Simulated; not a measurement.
**HfSb2: a relaxation**

Aim: relax the cell and atoms of HfSb2.

Method: DFT PBEsol, scalar-relativistic, plane waves, PAW.

**1. The starting structure**

It takes space group P4/nmm (No. 129, tetragonal). Conventional cell: a = 4.123 Å, b = 4.123 Å, c = 8.534 Å, α = 90.00°, β = 90.00°, γ = 90.00°. Hf (site symmetry 4mm) has 9 Sb at 3.01 to 3.08 Å in its first shell of neighbours. Around Sb (site symmetry 4mm) lie 5 Hf at 3.01 to 3.08 Å. Sb (site symmetry -4m2) is surrounded by 4 Sb at 2.92 Å and 4 Hf at 3.06 Å.

Structure file:

```cif
data_structure
_symmetry_space_group_name_H-M 'P 1'
_symmetry_Int_Tables_number 1
_cell_length_a 4.1233
_cell_length_b 4.1233
_cell_length_c 8.5337
_cell_angle_alpha 90.000
_cell_angle_beta 90.000
_cell_angle_gamma 90.000
_cell_volume 145.08
loop_
_atom_site_label
_atom_site_type_symbol
_atom_site_fract_x
_atom_site_fract_y
_atom_site_fract_z
_atom_site_occupancy
Hf1 Hf 0.00000 0.50000 0.73468 1
Hf2 Hf 0.50000 0.00000 0.26532 1
Sb1 Sb 0.00000 0.50000 0.38188 1
Sb2 Sb 0.50000 0.00000 0.61812 1
Sb3 Sb 0.00000 0.00000 0.00000 1
Sb4 Sb 0.50000 0.50000 0.00000 1
```

Source of the structure: the Materials Project (structure only).

**2. Quick check of gap, pressure and forces**

input.yaml reads:

```yaml
crystal:
  lattice:
    - [4.12328303, 0.0, 0.0]
    - [0.0, 4.12328303, 0.0]
    - [0.0, 0.0, 8.5336688]
  atoms:
    - { symbol: Hf, position: [0.0, 0.5, 0.73468401] }
    - { symbol: Hf, position: [0.5, 0.0, 0.26531599] }
    - { symbol: Sb, position: [0.0, 0.5, 0.38187584] }
    - { symbol: Sb, position: [0.5, 0.0, 0.61812416] }
    - { symbol: Sb, position: [0.0, 0.0, 0.0] }
    - { symbol: Sb, position: [0.5, 0.5, 0.0] }
basis:
  ecutwfc: 420
kpoints:
  mp_grid: { grid: [4, 4, 2] }
hamiltonian:
  xc: pbesol
scf:
  occupations: { method: gaussian, width: 0.1 }
output:
  forces: true
  stress: true
  eigenvalues: true
```

On the command line:

```sh
$ dft run input.yaml --threads 2 --pin off --max-ram 5120MiB --backend cpu --events-out ev --progress --plain --runs-dir out
```

The log of the run, shortened:

```text
[...]
SCF converged after 7 iterations
Free energy (F): -56830.875189 eV
[...]
E sigma→0 (E₀):  -56830.871048 eV
Entropy (-TS):   -0.008282 eV (-1.380 meV/atom)
Fermi energy:    14.948766 eV
[...]
--- Forces (eV/Å), atoms counted from 1 ---
  atom   1  Hf     0.00000000     0.00000000    -0.08281718
  atom   2  Hf     0.00000000     0.00000000     0.08281718
  atom   3  Sb     0.00000000     0.00000000     0.11347703
  atom   4  Sb     0.00000000     0.00000000    -0.11347703
  atom   5  Sb     0.00000000     0.00000000     0.00000000
  atom   6  Sb     0.00000000     0.00000000     0.00000000
[...]
--- Stress (GPa, compression-positive) ---
       -3.241571       0.000000       0.000000
        0.000000      -3.241571       0.000000
        0.000000       0.000000      -1.330358
  P = ⅓ Tr σ = -2.6045 GPa (-26.045 kbar)
--- Band table (eV; the first three rows and the last of 12) ---
[...]
```

It took 3.9 s on 2 threads of AMD EPYC 7B13 (Zen 3), shared host; peak memory 0.55 GiB.

From the probe: pressure -2.6 GPa, largest force 0.11 eV/Å, gap on this mesh none (metal). By this gap the next run takes a mesh of 10×10×4.

(Continued in part 2 of 2.)
